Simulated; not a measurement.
# Er5C: what a guessed cell relaxes into, part 2 of 3

The task: take a trial cell of Er5C to zero force and stress.

DFT PBE, scalar-relativistic, plane waves, PAW; 4f electrons in the core of a trivalent norm-conserving potential.

## Step 3: Rough relaxation on the coarse mesh

input.yaml

```yaml
crystal:
  lattice:
    - [4.92243186, 0.0, 0.0]
    - [-2.46121593, 4.26295104, 0.0]
    - [0.0, 0.0, 6.68195893]
  atoms:
    - { symbol: Er, position: [0.66666667, 0.33333333, 0.79599494] }
    - { symbol: Er, position: [0.0, 0.0, 0.0] }
    - { symbol: Er, position: [0.66666667, 0.33333333, 0.20400506] }
    - { symbol: Er, position: [0.33333333, 0.66666667, 0.20400506] }
    - { symbol: Er, position: [0.33333333, 0.66666667, 0.79599494] }
    - { symbol: C, position: [0.0, 0.0, 0.5] }
basis:
  ecutwfc: 770
kpoints:
  mp_grid: { grid: [6, 6, 4] }
hamiltonian:
  xc: pbe
  pseudopotentials:
    kind: paw
    paw: { Er: "pseudopotentials/pbe/nc/lanthanide_3plus/Er.nc.paw" }
scf:
  occupations: { method: gaussian, width: 0.1 }
  lower_state_search: "off"
output:
  forces: true
  stress: true
  eigenvalues: true
relax:
  adjacent_minimum: "off"
  f_tol: 0.04
  max_steps: 70
  cell: { stress_tol: 0.4 }
```

Command:

```sh
dft run input.yaml --threads 1 --pin off --max-ram 2560MiB --backend cpu --events-out ev --progress --plain --runs-dir out
```

What it wrote:

```text
Warning: RAYON_NUM_THREADS=1 ignored (pool sized by the plan → 1); use --threads N
Er: read from a norm-conserving record beside PAW files; such a site has no one-centre terms, and under a hybrid no exact exchange with its core (scaled_semilocal), whatever hamiltonian.pseudopotentials.frozen_core_exchange says
Engine: dft, aarch64-unknown-linux-gnu
Pseudopotentials: kind: paw
Pseudopotential: Er, nc, valence charge 11, recommended cutoff 761.918815 eV (normal), <dir>
Pseudopotential: C, paw, valence charge 4, recommended cutoff 420 eV (normal), C.paw
Functional definition: PBE
  parameter kappa = 0.804
  parameter beta = 0.06672455060314922
  exchange = pbe_x(kappa = kappa, mu = beta*pi^2/3)
  correlation = pbe_c(beta = beta)
Crystal: 6 atoms, lattice volume = 140.215 Å³
Basis set: ecut = 770 eV, 6811 PW (Γ), exchange–correlation on 90×90×128 points (8 copies of the dense FFT grid, shifted against one another)
Bands: 36, of which v1, the nominal top of the filled ones, is band 30 counted from 1 (29 counted from 0)
Symmetry: 24 space group operations
Space group: P6/mmm (ITA 191), of the structure as read, at distance tolerance 5.2e-5 Å
k-points: 21 of 144
Non-local potential: Er, projectors of the file, l = 0: 2, l = 1: 2, l = 2: 2, l = 3: 1
Non-local potential: C, projectors of the file, l = 0: 2, l = 1: 2, l = 2: 1
PAW form: soft (Blöchl's): semilocal exchange-correlation on the pseudo side does not see the compensation charge
PAW one-centre angular grid: C, 110 points (default); XC on 64 Gauss nodes
Initial density: superposition of atomic densities (chi_scale 0.1, normalization cell, long waves kept (reshape's long-wave potential 0.15 eV rms))
Initial wavefunctions: pseudopotential atomic-orbital guess
Functional: x = pbe(κ = 0.804, μ = 0.2195149727645171), c = pbe(β = 0.06672455060314922)
SCF iter   1: F=—  HF=-6393.374942 eV  |F-HF|=—  |Δ(HF+E_count)|=         —  Δρ=1.01e-1  dr2=8.38e1  ethr=3.10e-3  ⟨swp⟩=6.3  Hψ=3507  notcnv=0
preconditioner: auto → Kerker (q_TF=auto, 2.362 Å⁻¹)  [metal: Δε(μ)=0.085 eV  Ē_g=3.433 eV  σ=0.100 eV  W_gap=0.42  n_scr=22 (ndim 8)  ℏωp=13.7 eV  f_vac=0.000  D(μ)=4.09/eV (n_scr^D=22)]
SCF iter   2: F=—  HF=-6385.119399 eV  |F-HF|=—  |Δ(HF+E_count)|=    8.26e0  Δρ=3.77e-2  dr2=6.34e0  ethr=3.10e-3  ⟨swp⟩=4.7  Hψ=1795  notcnv=0  defer=18
SCF iter   3: F=—  HF=-6384.289957 eV  |F-HF|=—  |Δ(HF+E_count)|=   8.29e-1  Δρ=2.38e-2  dr2=2.97e0  ethr=3.10e-3  ⟨swp⟩=3.5  Hψ=1271  notcnv=0  defer=13
SCF iter   4: F=—  HF=-6383.571237 eV  |F-HF|=—  |Δ(HF+E_count)|=   7.19e-1  Δρ=4.11e-3  dr2=6.69e-2  ethr=3.10e-3  ⟨swp⟩=3.7  Hψ=1485  notcnv=0  defer=14
SCF iter   5: F=—  HF=-6383.561474 eV  |F-HF|=—  |Δ(HF+E_count)|=   9.76e-3  Δρ=1.18e-3  dr2=3.12e-3  ethr=1.13e-4  ⟨swp⟩=2.4  Hψ=1055  notcnv=0  defer=14
SCF iter   6: F=—  HF=-6383.561234 eV  |F-HF|=—  |Δ(HF+E_count)|=   2.39e-4  Δρ=3.16e-4  dr2=1.87e-4  ethr=5.29e-6  ⟨swp⟩=2.1  Hψ=1151  notcnv=0  defer=14
SCF iter   7: F=—  HF=-6383.561257 eV  |F-HF|=—  |Δ(HF+E_count)|=   2.31e-5  Δρ=7.15e-5  dr2=8.13e-6  ethr=3.17e-7  ⟨swp⟩=2.1  Hψ=1302  notcnv=0  defer=14
SCF iter   8: F=—  HF=-6383.561267 eV  |F-HF|=—  |Δ(HF+E_count)|=   9.38e-6  Δρ=1.62e-5  dr2=4.02e-7  ethr=1.38e-8  ⟨swp⟩=2.0  Hψ=1354  notcnv=0  defer=14
SCF iter   9: F=-6383.561267 eV  HF=-6383.561267 eV  |F-HF|=1.21e-8  |Δ(HF+E_count)|=   4.23e-8  Δρ=2.85e-6  dr2=2.66e-8  ethr=1.69e-10  ⟨swp⟩=12.2  Hψ=4482  notcnv=0
SCF 1 converged in 9 iterations: F = -6383.561267 eV  dr2 = 2.66e-8
relax step   1: F+E_penalty+E_count = -6383.56126690 eV  Δ(F+E_penalty+E_count) = +0.000e0 eV  max|allowed force component| = 3.433e0 eV/Å  Δτ_max = 0.0000 Å  P = +11.457 GPa  Ω = 140.215 Å³  (9 SCF iters, dr2 threshold 1.00e-7 eV, accepted)
Crystal: 6 atoms, lattice volume = 148.209 Å³
Basis set: ecut = 770 eV, 7171 PW (Γ), exchange–correlation on 90×90×128 points (8 copies of the dense FFT grid, shifted against one another)
Initial density: handed on by an earlier stage of this run
Initial wavefunctions: those handed on with the density
SCF iter   1: F=—  HF=-6386.772004 eV  |F-HF|=—  |Δ(HF+E_count)|=         —  Δρ=2.29e-2  dr2=5.41e0  ethr=3.10e-3  ⟨swp⟩=12.6  Hψ=3995  notcnv=0
preconditioner: auto → Kerker (q_TF=auto, 2.340 Å⁻¹)  [metal: Δε(μ)=0.053 eV  Ē_g=3.291 eV  σ=0.100 eV  W_gap=0.29  n_scr=22 (ndim 8)  ℏωp=13.3 eV  f_vac=0.000  D(μ)=6.09/eV (n_scr^D=52)]
SCF iter   2: F=—  HF=-6386.242883 eV  |F-HF|=—  |Δ(HF+E_count)|=   5.29e-1  Δρ=1.25e-2  dr2=1.42e0  ethr=3.10e-3  ⟨swp⟩=3.0  Hψ=1160  notcnv=0  defer=11
SCF iter   3: F=—  HF=-6386.067746 eV  |F-HF|=—  |Δ(HF+E_count)|=   1.75e-1  Δρ=9.61e-3  dr2=4.60e-1  ethr=2.41e-3  ⟨swp⟩=3.2  Hψ=1134  notcnv=0  defer=12
SCF iter   4: F=—  HF=-6386.020261 eV  |F-HF|=—  |Δ(HF+E_count)|=   4.75e-2  Δρ=1.91e-3  dr2=1.22e-2  ethr=7.80e-4  ⟨swp⟩=3.0  Hψ=1079  notcnv=0  defer=12
SCF iter   5: F=—  HF=-6386.018497 eV  |F-HF|=—  |Δ(HF+E_count)|=   1.76e-3  Δρ=1.01e-3  dr2=3.62e-3  ethr=2.07e-5  ⟨swp⟩=3.4  Hψ=1446  notcnv=0  defer=7
SCF iter   6: F=—  HF=-6386.017912 eV  |F-HF|=—  |Δ(HF+E_count)|=   5.85e-4  Δρ=3.34e-4  dr2=3.56e-4  ethr=6.14e-6  ⟨swp⟩=2.0  Hψ=980  notcnv=0  defer=7
SCF iter   7: F=—  HF=-6386.017857 eV  |F-HF|=—  |Δ(HF+E_count)|=   5.48e-5  Δρ=6.71e-5  dr2=1.03e-5  ethr=6.03e-7  ⟨swp⟩=2.7  Hψ=1196  notcnv=0  defer=7
SCF iter   8: F=-6386.017854 eV  HF=-6386.017855 eV  |F-HF|=1.73e-7  |Δ(HF+E_count)|=   2.38e-6  Δρ=1.51e-5  dr2=4.63e-7  ethr=1.02e-9  ⟨swp⟩=9.0  Hψ=4405  notcnv=0
SCF 2 converged in 8 iterations: F = -6386.017854 eV  dr2 = 4.63e-7
relax step   2: F+E_penalty+E_count = -6386.01785448 eV  Δ(F+E_penalty+E_count) = -2.457e0 eV  max|allowed force component| = 1.420e0 eV/Å  Δτ_max = 0.1949 Å  P = +2.717 GPa  Ω = 148.209 Å³  energy of the carried Pulay correction = -4.332e-4 eV  (8 SCF iters, dr2 threshold 6.00e-7 eV, accepted)
Crystal: 6 atoms, lattice volume = 146.452 Å³
Basis set: ecut = 770 eV, 7103 PW (Γ), exchange–correlation on 90×90×128 points (8 copies of the dense FFT grid, shifted against one another)
SCF iter   1: F=—  HF=-6387.259191 eV  |F-HF|=—  |Δ(HF+E_count)|=         —  Δρ=1.61e-2  dr2=2.11e0  ethr=3.10e-3  ⟨swp⟩=9.6  Hψ=3683  notcnv=0
preconditioner: auto → Kerker (q_TF=auto, 2.345 Å⁻¹)  [metal: Δε(μ)=0.034 eV  Ē_g=3.304 eV  σ=0.100 eV  W_gap=0.19  n_scr=22 (ndim 8)  ℏωp=13.4 eV  f_vac=0.000  D(μ)=7.19/eV (n_scr^D=70)]
SCF iter   2: F=—  HF=-6387.026353 eV  |F-HF|=—  |Δ(HF+E_count)|=   2.33e-1  Δρ=8.86e-3  dr2=6.42e-1  ethr=3.10e-3  ⟨swp⟩=1.4  Hψ=941  notcnv=0  defer=2
SCF iter   3: F=—  HF=-6386.934146 eV  |F-HF|=—  |Δ(HF+E_count)|=   9.22e-2  Δρ=3.43e-3  dr2=4.32e-2  ethr=1.09e-3  ⟨swp⟩=3.2  Hψ=1143  notcnv=0  defer=12
SCF iter   4: F=—  HF=-6386.930474 eV  |F-HF|=—  |Δ(HF+E_count)|=   3.67e-3  Δρ=1.19e-3  dr2=4.08e-3  ethr=7.32e-5  ⟨swp⟩=2.1  Hψ=965  notcnv=0  defer=10
SCF iter   5: F=—  HF=-6386.929685 eV  |F-HF|=—  |Δ(HF+E_count)|=   7.88e-4  Δρ=4.62e-4  dr2=1.19e-3  ethr=6.92e-6  ⟨swp⟩=2.8  Hψ=1208  notcnv=0  defer=11
SCF iter   6: F=—  HF=-6386.929514 eV  |F-HF|=—  |Δ(HF+E_count)|=   1.71e-4  Δρ=1.65e-4  dr2=9.27e-5  ethr=2.02e-6  ⟨swp⟩=2.0  Hψ=919  notcnv=0  defer=11
SCF iter   7: F=—  HF=-6386.929491 eV  |F-HF|=—  |Δ(HF+E_count)|=   2.26e-5  Δρ=3.57e-5  dr2=3.72e-6  ethr=1.57e-7  ⟨swp⟩=2.8  Hψ=1365  notcnv=0  defer=11
SCF iter   8: F=-6386.929491 eV  HF=-6386.929491 eV  |F-HF|=5.05e-9  |Δ(HF+E_count)|=   6.56e-7  Δρ=4.40e-6  dr2=3.09e-8  ethr=1.02e-9  ⟨swp⟩=12.0  Hψ=3915  notcnv=0
SCF 3 converged in 8 iterations: F = -6386.929491 eV  dr2 = 3.09e-8
relax step   3: F+E_penalty+E_count = -6386.92949073 eV  Δ(F+E_penalty+E_count) = -9.116e-1 eV  max|allowed force component| = 6.274e-1 eV/Å  Δτ_max = 0.1387 Å  P = +0.785 GPa  Ω = 146.452 Å³  energy of the carried Pulay correction = -3.400e-4 eV  (8 SCF iters, dr2 threshold 6.00e-7 eV, accepted)
Crystal: 6 atoms, lattice volume = 143.663 Å³
Basis set: ecut = 770 eV, 6969 PW (Γ), exchange–correlation on 90×90×128 points (8 copies of the dense FFT grid, shifted against one another)
iter 1 solved again at ethr=1.61e-3 eV; its pass at ethr=3.10e-3 eV (dr2=9.53e-1 eV) is discarded
SCF iter   1: F=—  HF=-6387.251098 eV  |F-HF|=—  |Δ(HF+E_count)|=         —  Δρ=1.29e-2  dr2=9.64e-1  ethr=1.61e-3  ⟨swp⟩=1.0  Hψ=4648  notcnv=0
preconditioner: auto → Kerker (q_TF=auto, 2.352 Å⁻¹)  [metal: Δε(μ)=0.027 eV  Ē_g=3.352 eV  σ=0.100 eV  W_gap=0.15  n_scr=22 (ndim 8)  ℏωp=13.5 eV  f_vac=0.000  D(μ)=6.15/eV (n_scr^D=58)]
SCF iter   2: F=—  HF=-6387.126196 eV  |F-HF|=—  |Δ(HF+E_count)|=   1.25e-1  Δρ=7.04e-3  dr2=3.07e-1  ethr=1.61e-3  ⟨swp⟩=1.0  Hψ=756  notcnv=0
SCF iter   3: F=—  HF=-6387.072591 eV  |F-HF|=—  |Δ(HF+E_count)|=   5.36e-2  Δρ=1.42e-3  dr2=7.56e-3  ethr=5.21e-4  ⟨swp⟩=3.1  Hψ=1163  notcnv=0
SCF iter   4: F=—  HF=-6387.072538 eV  |F-HF|=—  |Δ(HF+E_count)|=   5.29e-5  Δρ=7.16e-4  dr2=1.17e-3  ethr=1.28e-5  ⟨swp⟩=2.1  Hψ=1066  notcnv=0  defer=2
SCF iter   5: F=—  HF=-6387.072280 eV  |F-HF|=—  |Δ(HF+E_count)|=   2.59e-4  Δρ=1.86e-4  dr2=1.57e-4  ethr=1.99e-6  ⟨swp⟩=2.0  Hψ=1024  notcnv=0  defer=2
SCF iter   6: F=—  HF=-6387.072252 eV  |F-HF|=—  |Δ(HF+E_count)|=   2.79e-5  Δρ=8.04e-5  dr2=2.96e-5  ethr=2.66e-7  ⟨swp⟩=2.3  Hψ=1189  notcnv=0  defer=2
SCF iter   7: F=—  HF=-6387.072246 eV  |F-HF|=—  |Δ(HF+E_count)|=   5.14e-6  Δρ=1.84e-5  dr2=8.42e-7  ethr=5.02e-8  ⟨swp⟩=2.0  Hψ=1229  notcnv=0  defer=2
SCF iter   8: F=-6387.072246 eV  HF=-6387.072246 eV  |F-HF|=1.63e-8  |Δ(HF+E_count)|=   1.59e-7  Δρ=3.37e-6  dr2=2.99e-8  ethr=1.02e-9  ⟨swp⟩=8.7  Hψ=3612  notcnv=0
SCF 4 converged in 8 iterations: F = -6387.072246 eV  dr2 = 2.99e-8
relax step   4: F+E_penalty+E_count = -6387.07224629 eV  Δ(F+E_penalty+E_count) = -1.428e-1 eV  max|allowed force component| = 6.163e-1 eV/Å  Δτ_max = 0.0960 Å  P = +0.966 GPa  Ω = 143.663 Å³  energy of the carried Pulay correction = -1.898e-4 eV  (8 SCF iters, dr2 threshold 6.00e-7 eV, accepted)
Crystal: 6 atoms, lattice volume = 147.440 Å³
Basis set: ecut = 770 eV, 7131 PW (Γ), exchange–correlation on 90×90×128 points (8 copies of the dense FFT grid, shifted against one another)
iter 1 solved again at ethr=2.68e-4 eV; its pass at ethr=3.10e-3 eV (dr2=1.58e-1 eV) is discarded
SCF iter   1: F=—  HF=-6387.168430 eV  |F-HF|=—  |Δ(HF+E_count)|=         —  Δρ=4.96e-3  dr2=1.57e-1  ethr=2.68e-4  ⟨swp⟩=1.1  Hψ=3982  notcnv=0
preconditioner: auto → Kerker (q_TF=auto, 2.342 Å⁻¹)  [metal: Δε(μ)=0.016 eV  Ē_g=3.264 eV  σ=0.100 eV  W_gap=0.09  n_scr=22 (ndim 8)  ℏωp=13.3 eV  f_vac=0.000  D(μ)=6.43/eV (n_scr^D=58)]
SCF iter   2: F=—  HF=-6387.149216 eV  |F-HF|=—  |Δ(HF+E_count)|=   1.92e-2  Δρ=2.63e-3  dr2=4.78e-2  ethr=2.66e-4  ⟨swp⟩=1.1  Hψ=759  notcnv=0
SCF iter   3: F=—  HF=-6387.141656 eV  |F-HF|=—  |Δ(HF+E_count)|=   7.56e-3  Δρ=1.67e-3  dr2=7.72e-3  ethr=8.10e-5  ⟨swp⟩=2.0  Hψ=956  notcnv=0
SCF iter   4: F=—  HF=-6387.140545 eV  |F-HF|=—  |Δ(HF+E_count)|=   1.11e-3  Δρ=2.37e-4  dr2=2.80e-4  ethr=1.31e-5  ⟨swp⟩=2.0  Hψ=933  notcnv=0
SCF iter   5: F=—  HF=-6387.140450 eV  |F-HF|=—  |Δ(HF+E_count)|=   9.56e-5  Δρ=6.88e-5  dr2=1.74e-5  ethr=4.75e-7  ⟨swp⟩=2.0  Hψ=1384  notcnv=0
SCF iter   6: F=-6387.140447 eV  HF=-6387.140447 eV  |F-HF|=2.84e-7  |Δ(HF+E_count)|=   2.39e-6  Δρ=1.15e-5  dr2=4.72e-7  ethr=1.02e-9  ⟨swp⟩=7.8  Hψ=4092  notcnv=0
SCF 5 converged in 6 iterations: F = -6387.140447 eV  dr2 = 4.72e-7
relax step   5: F+E_penalty+E_count = -6387.14044701 eV  Δ(F+E_penalty+E_count) = -6.820e-2 eV  max|allowed force component| = 7.281e-3 eV/Å  Δτ_max = 0.0532 Å  P = +0.082 GPa  Ω = 147.440 Å³  energy of the carried Pulay correction = -3.926e-4 eV  (6 SCF iters, dr2 threshold 6.00e-7 eV, accepted)
Basis set: ecut = 770 eV, 7131 PW (Γ), exchange–correlation on 100×100×120 points (8 copies of the dense FFT grid, shifted against one another)
Initial wavefunctions: pseudopotential atomic-orbital guess (no wavefunctions were taken with the density)
iter 1 solved again at ethr=5.50e-7 eV; its pass at ethr=3.10e-3 eV (dr2=3.24e-4 eV) is discarded
SCF iter   1: F=—  HF=-6387.147053 eV  |F-HF|=—  |Δ(HF+E_count)|=         —  Δρ=2.65e-4  dr2=6.46e-6  ethr=5.50e-7  ⟨swp⟩=3.6  Hψ=5874  notcnv=0
preconditioner: auto → Kerker (q_TF=auto, 2.342 Å⁻¹)  [metal: Δε(μ)=0.050 eV  Ē_g=3.258 eV  σ=0.100 eV  W_gap=0.27  n_scr=22 (ndim 8)  ℏωp=13.3 eV  f_vac=0.000  D(μ)=6.22/eV (n_scr^D=58)]
SCF iter   2: F=—  HF=-6387.147076 eV  |F-HF|=—  |Δ(HF+E_count)|=   2.33e-5  Δρ=1.38e-4  dr2=1.85e-6  ethr=1.10e-8  ⟨swp⟩=2.6  Hψ=1311  notcnv=0
SCF iter   3: F=—  HF=-6387.146990 eV  |F-HF|=—  |Δ(HF+E_count)|=   8.56e-5  Δρ=4.46e-6  dr2=7.75e-8  ethr=3.13e-9  ⟨swp⟩=2.0  Hψ=1243  notcnv=0
SCF iter   4: F=—  HF=-6387.146990 eV  |F-HF|=—  |Δ(HF+E_count)|=   6.92e-9  Δρ=2.63e-6  dr2=1.20e-8  ethr=1.31e-10  ⟨swp⟩=2.0  Hψ=1202  notcnv=0
SCF iter   5: F=-6387.146990 eV  HF=-6387.146990 eV  |F-HF|=9.92e-10  |Δ(HF+E_count)|=   1.71e-9  Δρ=9.32e-7  dr2=2.09e-9  ethr=6.51e-12  ⟨swp⟩=6.5  Hψ=2960  notcnv=0
SCF 6 converged in 5 iterations: F = -6387.146990 eV  dr2 = 2.09e-9
relax step   6: F+E_penalty+E_count = -6387.14699043 eV  Δ(F+E_penalty+E_count) = -6.543e-3 eV  max|allowed force component| = 7.577e-3 eV/Å  Δτ_max = 0.0000 Å  P = +0.183 GPa  Ω = 147.440 Å³  stress off target by 3.06e-1 GPa  SCF on the basis re-selected at this cell (its energy is not comparable with the rows above)  (5 SCF iters)
basis re-selected at this cell: Δ(F+E_penalty+E_count) = -6.543e-3 eV, ΔP = +0.101 GPa vs the last step (what re-selecting the basis moved, of the pressure what is left beyond the Pulay correction that the steps carried, after the strain that the cell walked since its last selection, with what the two solves' SCF thresholds leave and, on support functions, any second-order correction that the steps lacked; it is no measure of the basis error at this ecutwfc). The dense FFT grid was sized anew with the basis: this SCF ran on 50×50×60 points, the steps before it on 45×45×64, so part of this shift can come from that change (see relax.cell in the input reference). This SCF's stress stands 3.06e-1 GPa from its target on what of the cell is left free (relax.cell.stress_tol is 4.00e-1 GPa) and its largest allowed force component is 7.58e-3 eV/Å (relax.f_tol is 4.00e-2 eV/Å): within both
SCF converged after 5 iterations
Free energy (F): -6387.146990 eV
Harris-Foulkes:  -6387.146990 eV  (|F-HF|=9.92e-10)
Internal energy: -6387.115899 eV  (E = F + TS)
E sigma→0 (E₀):  -6387.131445 eV
Entropy (-TS):   -0.031091 eV (-5.182 meV/atom)
Fermi energy:    11.188237 eV
--- Per-component energies (eV) ---
  E_band       = -638.664744
  E_kinetic    = 1603.314314
  E_local      = -2857.313355  (includes V_loc(G=0)·N_el)
  E_nonlocal   = -2.140997
  E_hartree    = 859.108143
  E_xc         = -1614.784019
  E_vxc        = -1096.333978  (∫ρ·V_xc dr)
  E_paw        = -97.438166  (= ΣΔE_a)
  E_vpaw       = -4.406758  (= ΣTr[D̂ρ^β])
  E_aug_tail   = 0.000000  (compensation charges beyond the density's cutoff)
  E_ewald      = -4277.861820
  E_smearing   = -0.031091  (= −TS)
  E_closure    = 0.000000  (closes the sum)
  Σ components = -6387.146990   (vs F -6387.146990, Δ=0.00e0)
--- Forces (eV/Å), atoms counted from 1 ---
  atom   1  Er     0.00000000     0.00000000    -0.00757674
  atom   2  Er     0.00000000    -0.00000000    -0.00000000
  atom   3  Er     0.00000000     0.00000000     0.00757674
  atom   4  Er     0.00000000    -0.00000000     0.00757674
  atom   5  Er     0.00000000    -0.00000000    -0.00757674
  atom   6  C     -0.00000000    -0.00000000    -0.00000000
  max |Σ_I F_I| component: 2.78e-17 eV/Å
--- Stress (GPa, compression-positive) ---
        0.306330       0.000000       0.000000
       -0.000000       0.306330       0.000000
        0.000000       0.000000      -0.062923
  P = ⅓ Tr σ = 0.1832 GPa (1.832 kbar)
--- Band table (eV; the first three rows and the last of 21) ---
  k-point 0: bands = ["-39.8059", "-39.6989", "-39.6831", "-39.6352", "-39.5842", "-14.3484", "-14.1144", "-14.0199", "-14.0199", "-13.8466", "-13.8466", "-13.6178", "-13.6178", "-13.4738", "-13.1920", "-13.1920", "-13.1793", "-13.1793", "-13.0759", "-12.9441", "2.1739", "6.7313", "8.5571", "9.3942", "9.3942", "9.4039", "9.4039", "10.5191", "10.8294", "11.2781", "11.2781", "11.8266", "11.8266", "12.1934", "12.1934", "12.2594"]
  k-point 1: bands = ["-39.7935", "-39.7135", "-39.6723", "-39.6332", "-39.5952", "-14.2031", "-13.9983", "-13.9983", "-13.9785", "-13.8691", "-13.8691", "-13.6077", "-13.6077", "-13.4766", "-13.2484", "-13.2434", "-13.2434", "-13.1385", "-13.1385", "-13.1039", "2.2743", "6.6783", "8.6270", "9.2674", "9.2674", "9.6826", "9.6826", "10.6988", "11.5222", "11.5388", "11.5388", "11.5642", "11.5642", "11.6156", "12.3680", "12.3680"]
  k-point 2: bands = ["-39.7738", "-39.7350", "-39.6567", "-39.6317", "-39.6110", "-13.9646", "-13.9632", "-13.9632", "-13.9052", "-13.9052", "-13.7557", "-13.5967", "-13.5967", "-13.5407", "-13.4523", "-13.3506", "-13.2720", "-13.2720", "-13.1214", "-13.1214", "2.3824", "6.5152", "9.1623", "9.1623", "9.3648", "9.7279", "10.1439", "10.1439", "11.0749", "11.0749", "11.7595", "11.7595", "11.9910", "12.6286", "12.6286", "13.0596"]
  k-point 20: bands = ["-39.7156", "-39.7156", "-39.6693", "-39.6693", "-39.6397", "-14.1011", "-13.9942", "-13.8577", "-13.8577", "-13.7498", "-13.7498", "-13.6232", "-13.6232", "-13.4700", "-13.4700", "-13.4111", "-13.2923", "-13.2923", "-13.1700", "-13.1225", "2.5510", "8.1496", "8.4867", "8.4867", "9.3538", "9.3538", "9.8736", "10.7323", "11.7075", "11.7075", "11.8027", "11.8027", "11.8421", "11.8686", "11.9866", "11.9866"]
--- Relaxed structure (5 steps of the walk, 5 accepted, 1 SCFs on fresh bases) ---
  F+E_penalty+E_count = -6387.14699043 eV   max|allowed force component| = 7.577e-3 eV/Å   (the final SCF, on the basis selected at the relaxed cell)
  cell:  # Å, volume = 147.4401 Å³
    - [5.304857938099004, 1.2165528665284697e-34, 0.0]
    - [-2.652428969049502, 4.594141737861275, 0.0]
    - [0.0, 0.0, 6.049752533677363]
  atoms:
    - { symbol: Er, position: [0.6666666666666665, 0.33333333333333326, 0.7396567831194665] }
    - { symbol: Er, position: [4.518397054196114e-35, -3.137383793178596e-37, 0.0] }
    - { symbol: Er, position: [0.6666666666666665, 0.33333333333333326, 0.2603432168805337] }
    - { symbol: Er, position: [0.33333333333333326, 0.6666666666666665, 0.2603432168805337] }
    - { symbol: Er, position: [0.33333333333333326, 0.6666666666666665, 0.7396567831194665] }
    - { symbol: C, position: [3.2589034419762223e-35, -2.102047141429708e-35, 0.5] }
```

Wall time 2.1 min (1 thread of Arm Neoverse V1, shared host); peak memory 0.57 GiB.

The steps of the relaxation:

| step | energy from step 1 (eV/cell) | largest force component (eV/Å) | pressure (GPa) | volume (Å³) |
| --- | --- | --- | --- | --- |
| 1 | 0.0000 | 3.4327 | 11.46 | 140.21 |
| 2 | -2.4566 | 1.4197 | 2.72 | 148.21 |
| 3 | -3.3682 | 0.6274 | 0.79 | 146.45 |
| 4 | -3.5110 | 0.6163 | 0.97 | 143.66 |
| 5 | -3.5792 | 0.0073 | 0.08 | 147.44 |
| 6 | -3.5857 | 0.0076 | 0.18 | 147.44 |

Step 1 is the start. Step 6 repeats the geometry before it on a plane-wave basis chosen anew for that cell, so its energy need not be comparable with the rows above.

|  | before | after | change |
| --- | --- | --- | --- |
| a (Å) | 4.922 | 5.305 | +7.8 % |
| b (Å) | 4.922 | 5.305 | +7.8 % |
| c (Å) | 6.682 | 6.050 | -9.5 % |
| volume (Å³/atom) | 23.37 | 24.57 | +5.2 % |
| shortest distance (Å) | 2.726 | 2.900 | +6.4 % |
| space group (0.01 Å) | P6/mmm | P6/mmm | same |

Forces and stress were held to the start's 24 operations: a distortion of lower symmetry was not tested.

[end of part 2 of 3]
